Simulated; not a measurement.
**F₂H₂O₂SW: a spread of methods and bases**

Aim: run F₂H₂O₂SW under a spread of inputs, and see what each costs and gives.

The runs use an electronic-structure code, Gaussian basis; the settings change from run to run.

## (1) The geometry

The structure was relaxed beforehand with PBE0-D4 in a triple-zeta def2 set. W takes a core potential in def2 sets; no spin-orbit term is included.

SMILES `[OH][W]([OH])([F])([F])=[S]`, 8 atoms, charge 0, spin multiplicity 1.

Atoms are counted from 1 here; the program's logs count them from 0.

Bond lengths: O1–W2 1.895 Å, O1–H7 0.962 Å, W2–O3 1.861 Å, W2–F4 1.877 Å, W2–F5 1.863 Å, W2–S6 2.108 Å, O3–H8 0.960 Å. Angles: W2–O1–H7 117.3°, O1–W2–O3 86.6°, O1–W2–F4 82.5°, O1–W2–F5 141.8°, O1–W2–S6 109.3°, O3–W2–F4 153.7°, O3–W2–F5 90.6°, O3–W2–S6 103.1°, F4–W2–F5 83.5°, F4–W2–S6 103.2°, F5–W2–S6 108.5°, W2–O3–H8 128.9°.

## (2) B3LYP5/def2-SVP

Options: high accuracy.

in.yaml reads:

```yaml
crystal:
  periodic: [false, false, false]
  atoms:
    - {symbol: O, position_ang: [-0.196905, -1.308379, 0.776219]}
    - {symbol: W, position_ang: [-0.102849, 0.399086, -0.040368]}
    - {symbol: O, position_ang: [1.645664, -0.040916, -0.500664]}
    - {symbol: F, position_ang: [-1.966795, 0.191499, -0.120944]}
    - {symbol: F, position_ang: [-0.340635, 1.253443, -1.679179]}
    - {symbol: S, position_ang: [0.152321, 1.868942, 1.448880]}
    - {symbol: H, position_ang: [-1.064963, -1.618886, 1.051331]}
    - {symbol: H, position_ang: [1.966363, -0.801889, -0.990975]}
basis:
  gaussian: {orbitals: def2-SVP}
hamiltonian: {xc: {name: B3LYP5}}
accuracy: high
output: {forces: true}
```

On the command line:

```console
dft run in.yaml --threads 4 --pin off --events-out ev --progress --plain --max-ram 11315MiB
```

The program printed:

```text
Functional definition: B3LYP5
  name "B3LYP5"
  cite "Stephens, Devlin, Chabalowski & Frisch, J. Phys. Chem. 98, 11623 (1994) doi:10.1021/j100096a001"
  cite "Becke, Phys. Rev. A 38, 3098 (1988) doi:10.1103/PhysRevA.38.3098"
  cite "Lee, Yang & Parr, Phys. Rev. B 37, 785 (1988) doi:10.1103/PhysRevB.37.785"
  cite "Vosko, Wilk & Nusair, Can. J. Phys. 58, 1200 (1980) doi:10.1139/p80-159"
  parameter a0 = 0.2
  parameter ax = 0.72
  parameter ac = 0.81
  exchange = (1 - a0 - ax)*slater_x + ax*b88_x + a0*exact_x
  correlation = (1 - ac)*vwn5_c + ac*lyp_c
2559 factors; integrals over basis functions are off by at most 7.5e-8 eV
mean field evaluation 1: about -22196.3602 eV, gradient 9.0e1 eV
mean field evaluation 2: about -22044.9513 eV, gradient 2.9e2 eV
mean field evaluation 4: about -22209.5263 eV, gradient 2.6e1 eV
mean field evaluation 8: about -22210.7159 eV, gradient 9.1e-1 eV
mean field evaluation 16: about -22210.9216 eV, gradient 3.1e-3 eV
mean field -22210.92158764 eV, -816.2363132424 hartree, gradient 5.9e-8 eV, S^2 0.000000; 0 other end points of the search recorded, 0 dependent functions left out
the calculation of the forces begins
reference -22210.92163171 eV, -816.2363148618 hartree; 33, 33 occupied and 83, 83 virtual orbitals, 2559 factors
Total energy: -22210.92163171 eV, -816.2363148618 hartree
Atom 0 at    -0.196905    -1.308379     0.776219 Å, force     0.207262    -0.318779     0.136188 eV/Å
Atom 1 at    -0.102849     0.399086    -0.040368 Å, force     0.078848    -0.030812    -0.032800 eV/Å
Atom 2 at     1.645664    -0.040916    -0.500664 Å, force     0.384143     0.110288     0.014036 eV/Å
Atom 3 at    -1.966795     0.191499    -0.120944 Å, force    -0.563806    -0.092829    -0.003915 eV/Å
Atom 4 at    -0.340635     1.253443    -1.679179 Å, force    -0.071031     0.308904    -0.576589 eV/Å
Atom 5 at     0.152321     1.868942     1.448880 Å, force     0.077328     0.513658     0.530163 eV/Å
Atom 6 at    -1.064963    -1.618886     1.051331 Å, force    -0.321866    -0.200175     0.142959 eV/Å
Atom 7 at     1.966363    -0.801889    -0.990975 Å, force     0.209122    -0.290255    -0.210043 eV/Å
Dipole moment:     0.185716    -0.577366    -0.054285 e Å
```

Wall time 3.3 s (4 threads of Intel Xeon 6975P-C, shared host); peak memory 0.57 GiB.

Largest force 0.742 eV/Å, dipole 2.92 D.

## (3) PBE0-DH/ANO-RCC-VTZP

Options: atoms shaken by 0.08 Å, high accuracy.

in.yaml reads:

```yaml
crystal:
  periodic: [false, false, false]
  atoms:
    - {symbol: O, position_ang: [-0.187227, -1.302260, 0.752228]}
    - {symbol: W, position_ang: [-0.024703, 0.384882, -0.118006]}
    - {symbol: O, position_ang: [1.639906, -0.015513, -0.508517]}
    - {symbol: F, position_ang: [-1.883264, 0.194519, -0.078163]}
    - {symbol: F, position_ang: [-0.389805, 1.376871, -1.734449]}
    - {symbol: S, position_ang: [-0.036842, 1.890384, 1.248460]}
    - {symbol: H, position_ang: [-1.045175, -1.900807, 1.093557]}
    - {symbol: H, position_ang: [1.873562, -0.837906, -1.053635]}
basis:
  gaussian: {orbitals: ANO-RCC-VTZP}
hamiltonian: {xc: {name: PBE0-DH}}
accuracy: high
output: {forces: true}
```

The command is unchanged.

The program printed:

```text
Functional definition: PBE0-DH
  name "PBE0-DH"
  cite "Brémond & Adamo, J. Chem. Phys. 135, 024106 (2011) doi:10.1063/1.3604569"
  cite "Perdew, Burke & Ernzerhof, Phys. Rev. Lett. 77, 3865 (1996) doi:10.1103/PhysRevLett.77.3865"
  parameter a = 1/2
  parameter c = 1/8
  exchange = (1 - a)*pbe_x + a*exact_x
  correlation = (1 - c)*pbe_c + c*(mp2_os + mp2_ss)
5517 factors; integrals over basis functions are off by at most 5.7e-9 eV
mean field evaluation 1: about -459724.4501 eV, gradient 9.0e1 eV
mean field evaluation 2: about -459724.7845 eV, gradient 9.0e1 eV
mean field evaluation 4: about -459735.2582 eV, gradient 2.9e1 eV
mean field evaluation 8: about -459736.3424 eV, gradient 8.2e-1 eV
mean field evaluation 16: about -459736.3712 eV, gradient 3.1e-3 eV
mean field evaluation 32: about -459736.3712 eV, gradient 2.8e-8 eV
mean field -459736.37119431 eV, -16895.0000208864 hartree, gradient 2.8e-8 eV, S^2 0.000000; 0 other end points of the search recorded, 0 dependent functions left out
32 core orbitals not correlated: weight in the atoms' cores, before any rotation towards them, 1.000 or more for the frozen orbitals, at most 0.000 for the correlated occupied ones
reference -459736.37119852 eV, -16895.0000210409 hartree; 31, 31 occupied and 223, 223 virtual orbitals, 5517 factors
second order -85.32512338 eV of doubles, -0.00000000 eV of singles
the calculation of the forces begins
Total energy: -459747.03683894 eV, -16895.3919760970 hartree
Relativity: scalar
Atom 0 at    -0.187227    -1.302260     0.752228 Å, force    -2.703069    -2.496553     1.213789 eV/Å
Atom 1 at    -0.024703     0.384882    -0.118006 Å, force    -5.919378     0.243799    -0.608598 eV/Å
Atom 2 at     1.639906    -0.015513    -0.508517 Å, force     4.169654    -2.980606    -2.560276 eV/Å
Atom 3 at    -1.883264     0.194519    -0.078163 Å, force    -0.562525    -0.267024    -0.793980 eV/Å
Atom 4 at    -0.389805     1.376871    -1.734449 Å, force     0.646683    -1.310413     1.286070 eV/Å
Atom 5 at    -0.036842     1.890384     1.248460 Å, force     0.914008     1.562410     1.787785 eV/Å
Atom 6 at    -1.045175    -1.900807     1.093557 Å, force     3.685572     3.251022    -1.703909 eV/Å
Atom 7 at     1.873562    -0.837906    -1.053635 Å, force    -0.230947     1.997364     1.379119 eV/Å
Dipole moment:     0.373972    -0.649705     0.054613 e Å
```

Run time: 6.3 min. Hardware: 4 threads of Intel Xeon 6975P-C, shared host; peak memory 4.6 GiB.

Largest force 5.956 eV/Å, dipole 3.61 D.

## (4) wB97/def2-TZVP

This run has high accuracy.

in.yaml reads:

```yaml
crystal:
  periodic: [false, false, false]
  atoms:
    - {symbol: O, position_ang: [-0.196905, -1.308379, 0.776219]}
    - {symbol: W, position_ang: [-0.102849, 0.399086, -0.040368]}
    - {symbol: O, position_ang: [1.645664, -0.040916, -0.500664]}
    - {symbol: F, position_ang: [-1.966795, 0.191499, -0.120944]}
    - {symbol: F, position_ang: [-0.340635, 1.253443, -1.679179]}
    - {symbol: S, position_ang: [0.152321, 1.868942, 1.448880]}
    - {symbol: H, position_ang: [-1.064963, -1.618886, 1.051331]}
    - {symbol: H, position_ang: [1.966363, -0.801889, -0.990975]}
basis:
  gaussian: {orbitals: def2-TZVP}
hamiltonian: {xc: {name: wB97}}
accuracy: high
output: {forces: true}
```

Same command.

The program printed:

```text
Functional definition: wB97
  name "wB97"
  cite "Chai & Head-Gordon, J. Chem. Phys. 128, 084106 (2008) doi:10.1063/1.2834918"
  cite "Becke, J. Chem. Phys. 107, 8554 (1997) doi:10.1063/1.475007"
  parameter omega = 0.4/bohr
  parameter cx1 = 1.13116
  parameter cx2 = -2.74915
  parameter cx3 = 12.0900
  parameter cx4 = -5.71642
  parameter css1 = -2.55352
  parameter css2 = 11.8926
  parameter css3 = -26.9452
  parameter css4 = 17.0927
  parameter cos1 = 3.99051
  parameter cos2 = -17.0066
  parameter cos3 = 1.07292
  parameter cos4 = 8.88211
  # The coefficients of nought are those of the uniform gas.
  exchange = spin_sum(e_x_unif_sr(omega)*poly(b97_u_x, 1, cx1, cx2, cx3, cx4)) + exact_x_lr(omega)
  correlation = spin_sum(e_c_pw_same_spin*poly(b97_u_same, 1, css1, css2, css3, css4))
      + integral(e_c_pw_opposite_spin*poly(b97_u_opposite, 1, cos1, cos2, cos3, cos4))
3727 factors; integrals over basis functions are off by at most 1.8e-8 eV
731 factors; integrals over basis functions are off by at most 9.5e-9 eV
mean field evaluation 1: about -22216.9382 eV, gradient 9.1e1 eV
mean field evaluation 2: about -22185.8470 eV, gradient 1.7e2 eV
mean field evaluation 4: about -22230.5163 eV, gradient 7.8e0 eV
mean field evaluation 8: about -22230.6417 eV, gradient 6.4e-1 eV
mean field evaluation 16: about -22230.6426 eV, gradient 1.0e-3 eV
mean field evaluation 32: about -22230.6426 eV, gradient 1.0e-7 eV
mean field -22230.64255757 eV, -816.9610455198 hartree, gradient 1.0e-7 eV, S^2 0.000000; 0 other end points of the search recorded, 0 dependent functions left out
the calculation of the forces begins
reference -22230.64255645 eV, -816.9610454789 hartree; 33, 33 occupied and 180, 180 virtual orbitals, 3727 factors
Total energy: -22230.64255645 eV, -816.9610454789 hartree
Atom 0 at    -0.196905    -1.308379     0.776219 Å, force    -0.033216    -0.106662    -0.029979 eV/Å
Atom 1 at    -0.102849     0.399086    -0.040368 Å, force     0.275237     0.685662     0.781599 eV/Å
Atom 2 at     1.645664    -0.040916    -0.500664 Å, force     0.019884    -0.063987    -0.098564 eV/Å
Atom 3 at    -1.966795     0.191499    -0.120944 Å, force    -0.212169    -0.066422    -0.052774 eV/Å
Atom 4 at    -0.340635     1.253443    -1.679179 Å, force    -0.018344     0.033505    -0.181644 eV/Å
Atom 5 at     0.152321     1.868942     1.448880 Å, force    -0.074408    -0.420028    -0.450075 eV/Å
Atom 6 at    -1.064963    -1.618886     1.051331 Å, force    -0.011886    -0.048374     0.028813 eV/Å
Atom 7 at     1.966363    -0.801889    -0.990975 Å, force     0.054902    -0.013694     0.002624 eV/Å
Dipole moment:     0.168201    -0.550914    -0.065089 e Å
```

Wall time 17 s (4 threads of Intel Xeon 6975P-C, shared host); peak memory 1.6 GiB.

Largest force 1.076 eV/Å, dipole 2.78 D.

## (5) SPW92/ANO-RCC-VTZP

Options: charge +1, multiplicity 2.

Edit in.yaml of step 4 so:

```diff
@@ -12,5 +12,5 @@
 basis:
-  gaussian: {orbitals: def2-TZVP}
-hamiltonian: {xc: {name: wB97}}
-accuracy: high
-output: {forces: true}
+  gaussian: {orbitals: ANO-RCC-VTZP}
+total_charge: 1
+magnetization: {spin_polarized: true, initial_magnetization: 1}
+hamiltonian: {xc: {name: SPW92}}
```

Same command.

The program printed:

```text
Functional definition: SPW92
  name "SPW92"
  cite "Dirac, Proc. Camb. Phil. Soc. 26, 376 (1930) doi:10.1017/S0305004100016108"
  cite "Slater, Phys. Rev. 81, 385 (1951) doi:10.1103/PhysRev.81.385"
  cite "Perdew & Wang, Phys. Rev. B 45, 13244 (1992) doi:10.1103/PhysRevB.45.13244"
  exchange = slater_x
  correlation = pw_c
2298 factors; their error is unknown
mean field evaluation 1: about -459359.6201 eV, gradient 1.0e2 eV
mean field evaluation 2: about -458911.0021 eV, gradient 3.3e2 eV
mean field evaluation 4: about -459370.0769 eV, gradient 8.1e1 eV
mean field evaluation 8: about -459390.7186 eV, gradient 1.9e1 eV
mean field evaluation 16: about -459392.1553 eV, gradient 3.6e0 eV
mean field evaluation 32: about -459392.1717 eV, gradient 3.2e-4 eV
mean field evaluation 64: about -459391.2885 eV, gradient 2.5e0 eV
mean field -459392.17170464 eV, -16882.3509229476 hartree, gradient 1.9e-6 eV, S^2 0.753639; 6 other end points of the search recorded, 0 dependent functions left out
reference -459392.17179756 eV, -16882.3509263623 hartree; 63, 62 occupied and 223, 224 virtual orbitals, 2298 factors
Total energy: -459392.17179756 eV, -16882.3509263623 hartree
Relativity: scalar
```

Wall time 22 s (4 threads of Intel Xeon 6975P-C, shared host); peak memory 2.2 GiB.

⟨S²⟩ 0.754.

## (6) B2PLYP/def2-TZVP

Edit in.yaml of step 5 so:

```diff
@@ -12,5 +12,3 @@
 basis:
-  gaussian: {orbitals: ANO-RCC-VTZP}
-total_charge: 1
-magnetization: {spin_polarized: true, initial_magnetization: 1}
-hamiltonian: {xc: {name: SPW92}}
+  gaussian: {orbitals: def2-TZVP}
+hamiltonian: {xc: {name: B2PLYP}}
```

The command is unchanged.

The program printed:

```text
Functional definition: B2PLYP
  name "B2PLYP"
  cite "Grimme, J. Chem. Phys. 124, 034108 (2006) doi:10.1063/1.2148954"
  cite "Becke, Phys. Rev. A 38, 3098 (1988) doi:10.1103/PhysRevA.38.3098"
  cite "Lee, Yang & Parr, Phys. Rev. B 37, 785 (1988) doi:10.1103/PhysRevB.37.785"
  parameter a = 0.53
  parameter c = 0.27
  exchange = (1 - a)*b88_x + a*exact_x
  correlation = (1 - c)*lyp_c + c*(mp2_os + mp2_ss)
1508 factors; integrals over basis functions are off by at most 1.1e-3 eV
mean field evaluation 1: about -22192.4952 eV, gradient 8.9e1 eV
mean field evaluation 2: about -22192.8561 eV, gradient 8.9e1 eV
mean field evaluation 4: about -22204.4162 eV, gradient 2.6e1 eV
mean field evaluation 8: about -22205.7321 eV, gradient 9.8e-1 eV
mean field evaluation 16: about -22205.7756 eV, gradient 2.0e-3 eV
mean field -22205.77559135 eV, -816.0472013670 hartree, gradient 9.7e-6 eV, S^2 0.000000; 0 other end points of the search recorded, 0 dependent functions left out
9 core orbitals not correlated: weight in the atoms' cores, before any rotation towards them, 1.000 or more for the frozen orbitals, at most 0.000 for the correlated occupied ones
reference -22205.77574351 eV, -816.0472069587 hartree; 24, 24 occupied and 180, 180 virtual orbitals, 1508 factors
second order -53.47365206 eV of doubles, -0.00000000 eV of singles
Total energy: -22220.21362957 eV, -816.5777894850 hartree
```

Wall time 3.1 s (4 threads of Intel Xeon 6975P-C, shared host); peak memory 0.59 GiB.

[end of part 1 of 2]
